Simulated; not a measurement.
A first try at an equation of state with a fit of LuSe₂, space group P4/nmm, using the Python package of the program (0.2.0).

The script, `eos.py`:
```python
"""Energy against volume for LuSe2, with a fit."""

import dft as az
import numpy as np

VECTORS = np.array([
    [4.00560461, 0.0, 0.0],
    [0.0, 4.00560461, 0.0],
    [0.0, 0.0, 8.12390357],
])
SITES = [
    ("Lu", (0.0, 0.5, 0.72711868)),
    ("Lu", (0.5, 0.0, 0.27288132)),
    ("Se", (0.0, 0.5, 0.37095288)),
    ("Se", (0.5, 0.0, 0.62904712)),
    ("Se", (0.0, 0.0, 0.0)),
    ("Se", (0.5, 0.5, 0.0)),
]


def make_crystal(cell):
    crystal = az.Crystal(lattice=az.Lattice.of(cell))
    for symbol, position in SITES:
        crystal = crystal.atom(symbol, position)
    return crystal

# scale the volume, keep shape and fractions
volumes, energies = [], []
for scale in np.linspace(0.9, 1.1, 9):
    cell = VECTORS * scale ** (1 / 3)
    model = (
        make_crystal(cell).calculation()
        .functional(az.Functional.PBESOL)
        .basis(420)  # cutoff of the orbital basis
        .occupations("Fixed")  # no smearing
        .kpoints(6, 6, 4)  # the mesh must be finer for metals
    )
    data = model.run(threads=1, pin="off").report
    volumes.append(abs(np.linalg.det(cell)) / len(SITES))
    energies.append(data["free_energy_ev"] / len(SITES))
    print(f"V = {volumes[-1]:8.4f} A^3/atom  F = {energies[-1]:.5f} eV/atom")

# third-order Birch-Murnaghan: a cubic in V^(-2/3)
x = np.array(volumes) ** (-2 / 3)
poly = np.polynomial.Polynomial.fit(x, energies, 3).convert()
roots = poly.deriv().roots()
x0 = min((r.real for r in roots if abs(r.imag) < 1e-9 and poly.deriv(2)(r.real) > 0), key=lambda r: abs(r - x.mean()))
v0 = x0 ** -1.5
b0 = 4 / 9 * poly.deriv(2)(x0) * v0 ** (-7 / 3) * 160.21766
b1 = 4 + 2 / 3 * x0 * poly.deriv(3)(x0) / poly.deriv(2)(x0)
print(f"V0 = {v0:.4f} A^3/atom, B0 = {b0:.1f} GPa, dB/dP = {b1:.2f}")
```

`python eos.py` gives:
```text
RunWarning: iter 1: σ=0 fill of 57 bands saw a band overlap (occupied 18.3062 eV > unoccupied 12.9989 eV) — on an unconverged iterate often a transient of an unconverged empty band; one that stands [...]
RunWarning: a fill by count may have filled part of one level: at k-index 24 the highest filled band, 17.323244 eV, and the lowest empty band, 17.323244 eV, stand 3.553e-15 eV apart, within the [...]
RunWarning: the bands overlap at the fill by count (57 filled at each k-point of a channel): the highest filled level, 18.343029 eV at k-index 27, stands 5.4265 eV over the lowest empty one, [...]
V =  19.5520 A^3/atom  F = -8487.90601 eV/atom
V =  20.0952 A^3/atom  F = -8487.93144 eV/atom
V =  20.6383 A^3/atom  F = -8487.94705 eV/atom
V =  21.1814 A^3/atom  F = -8487.95399 eV/atom
V =  21.7245 A^3/atom  F = -8487.95328 eV/atom
V =  22.2676 A^3/atom  F = -8487.94585 eV/atom
V =  22.8107 A^3/atom  F = -8487.93265 eV/atom
V =  23.3538 A^3/atom  F = -8487.91473 eV/atom
V =  23.8969 A^3/atom  F = -8487.89224 eV/atom
V0 = 21.3939 A^3/atom, B0 = 83.3 GPa, dB/dP = 4.45
```
(Warnings from the package without file and line, shortened, repeats left out.)

No error stopped it. What is wrong with the input all the same?

The fault: fixed occupations, though the bands overlap at this level of theory. The correction:

```diff
--- before
+++ after
@@ -34,3 +34,3 @@
         .basis(420)  # cutoff of the orbital basis
-        .occupations("Fixed")  # no smearing
+        .occupations("fermi_dirac", width=0.1)  # smearing steadies the SCF of a metal
         .kpoints(6, 6, 4)  # the mesh must be finer for metals
```

With that change:

```console
$ python eos.py
V =  19.5520 A^3/atom  F = -8488.09029 eV/atom
V =  20.0952 A^3/atom  F = -8488.11215 eV/atom
V =  20.6383 A^3/atom  F = -8488.12425 eV/atom
V =  21.1814 A^3/atom  F = -8488.12779 eV/atom
V =  21.7245 A^3/atom  F = -8488.12384 eV/atom
V =  22.2676 A^3/atom  F = -8488.11331 eV/atom
V =  22.8107 A^3/atom  F = -8488.09700 eV/atom
V =  23.3538 A^3/atom  F = -8488.07562 eV/atom
V =  23.8969 A^3/atom  F = -8488.04977 eV/atom
V0 = 21.1550 A^3/atom, B0 = 86.6 GPa, dB/dP = 4.09
```

Notes:
- Absolute energies stand on the zero of these potentials, so only differences at equal settings mean something.
- Shape and fractional positions are held along the curve, so the bulk modulus is an upper value where they are free to relax, by a factor of two or more in layered or hydrogen-bonded cells.
- The structure comes from a database of computed cells and needn't be a stable or known phase.
- Wall time of the script: 3 min on 1 thread of Arm Neoverse V1 (shared host), peak memory 0.58 GiB.
